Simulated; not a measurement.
# TiO2: scans of the energy surface

This session takes TiO2 and sets out to relax the cell, break the symmetry and see whether a relaxation comes back and disturb the structure and relax it again.

Computed with an electronic-structure code (DFT r2SCAN, scalar-relativistic, plane waves, PAW, unless a step's input says otherwise).

**The experiment to reproduce.**

From “Phonon quarticity induced by changes in phonon-tracked hybridization during lattice expansion and its stabilization of rutile TiO2”, 2015, arxiv:1502.04667, for a powder of TiO2 at 300 K: lattice constant a 4.592 Å; lattice constant c 2.958 Å.

The runs below are set against these values where they give the same quantity.

## (1) The starting structure

The structure is tetragonal, space group P4_2/mnm (No. 136). Conventional cell: a = 4.594 Å, b = 4.594 Å, c = 2.959 Å, α = 90.00°, β = 90.00°, γ = 90.00°. Ti (site symmetry mmm) is surrounded by 6 O at 1.94 to 1.99 Å. O (site symmetry m2m) is surrounded by 3 Ti at 1.94 to 1.99 Å.

Structure file:

```cif
data_structure
_symmetry_space_group_name_H-M 'P 1'
_symmetry_Int_Tables_number 1
_cell_length_a 4.5940
_cell_length_b 4.5940
_cell_length_c 2.9590
_cell_angle_alpha 90.000
_cell_angle_beta 90.000
_cell_angle_gamma 90.000
_cell_volume 62.45
loop_
_atom_site_label
_atom_site_type_symbol
_atom_site_fract_x
_atom_site_fract_y
_atom_site_fract_z
_atom_site_occupancy
Ti1 Ti 0.00000 0.00000 0.00000 1
Ti2 Ti 0.50000 0.50000 0.50000 1
O1 O 0.30600 0.30600 0.00000 1
O2 O 0.19400 0.80600 0.50000 1
O3 O 0.69400 0.69400 0.00000 1
O4 O 0.80600 0.19400 0.50000 1
```

Source of the structure: the Crystallography Open Database.

## (2) Probe: one point at the start

input.yaml

```yaml
crystal:
  lattice:
    - [4.594, 0.0, 0.0]
    - [0.0, 4.594, 0.0]
    - [0.0, 0.0, 2.959]
  atoms:
    - { symbol: Ti, position: [0.0, 0.0, 0.0], spin: 1.0 }
    - { symbol: Ti, position: [0.5, 0.5, 0.5], spin: 1.0 }
    - { symbol: O, position: [0.306, 0.306, 0.0] }
    - { symbol: O, position: [0.194, 0.806, 0.5] }
    - { symbol: O, position: [0.694, 0.694, 0.0] }
    - { symbol: O, position: [0.806, 0.194, 0.5] }
basis:
  ecutwfc: 500
kpoints:
  mp_grid: { grid: [4, 4, 6] }
hamiltonian:
  xc: r2scan
scf:
  occupations: { method: gaussian, width: 0.1 }
  lower_state_search: "off"
output:
  forces: true
  stress: true
  eigenvalues: true
  populations: true
magnetization:
  spin_polarized: true
```

Run with:

```bash
dft run input.yaml --threads 1 --pin off --max-ram 2560MiB --backend cpu --events-out ev --progress --plain --runs-dir out
```

Log (excerpt; [...] marks lines left out):

```text
[...]
this state was not tested for a lower state beside it, because the mixer in use, unlike msr1, does not test its closes by its own steps (another_mixer; see scf.mixing.algorithm and scf.lower_state_search)
SCF converged after 17 iterations
Magnetization: 0.0000 μB (24.0000 up, 24.0000 down)
Absolute magnetization: 0.0000 μB (∫|ρ↑−ρ↓|, with the PAW one-centre terms)
Spin contamination: 0.0000 ħ² per cell (⟨S²⟩ above its minimum at these occupations)
[...]
  atom   4  O      0.13358108    -0.13358108     0.00000000
  atom   5  O      0.13358108     0.13358108     0.00000000
  atom   6  O     -0.13358108     0.13358108     0.00000000
[...]
--- Stress (GPa, compression-positive) ---
        0.447497       0.000000       0.000000
        0.000000       0.447497       0.000000
        0.000000       0.000000      -0.191155
  P = ⅓ Tr σ = 0.2346 GPa (2.346 kbar)
--- Band table (eV; the first three rows and the last of 48) ---
[...]
--- Löwdin populations: 6 sites ---
  site symbol       q [e]    m [muB]
     0     Ti     10.5390     0.0000
     1     Ti     10.5390     0.0000
     2      O      6.6895    -0.0000
     3      O      6.6895    -0.0000
     4      O      6.6895    -0.0000
     5      O      6.6895    -0.0000
  spilling = 0.003413 (of n_electrons = 48.000000)
```

Run time: 94 s. Hardware: 1 thread of AMD EPYC (Zen 3), shared host; peak memory 0.54 GiB.

By site:

```tsv
atom	Löwdin electrons
Ti1	10.54
Ti2	10.54
O3	6.69
O4	6.69
O5	6.69
O6	6.69
```

The Löwdin counts miss 0.16 of the 48 electrons, which the atomic orbitals do not span, so they are no charges.

Read-out: pressure 0.2 GPa, largest force 0.19 eV/Å, gap on this mesh 2.27 eV. By this gap the next run takes a mesh of 6×6×10 and a smearing of 0.02 eV.

(Part 1 of 4 ends here.)
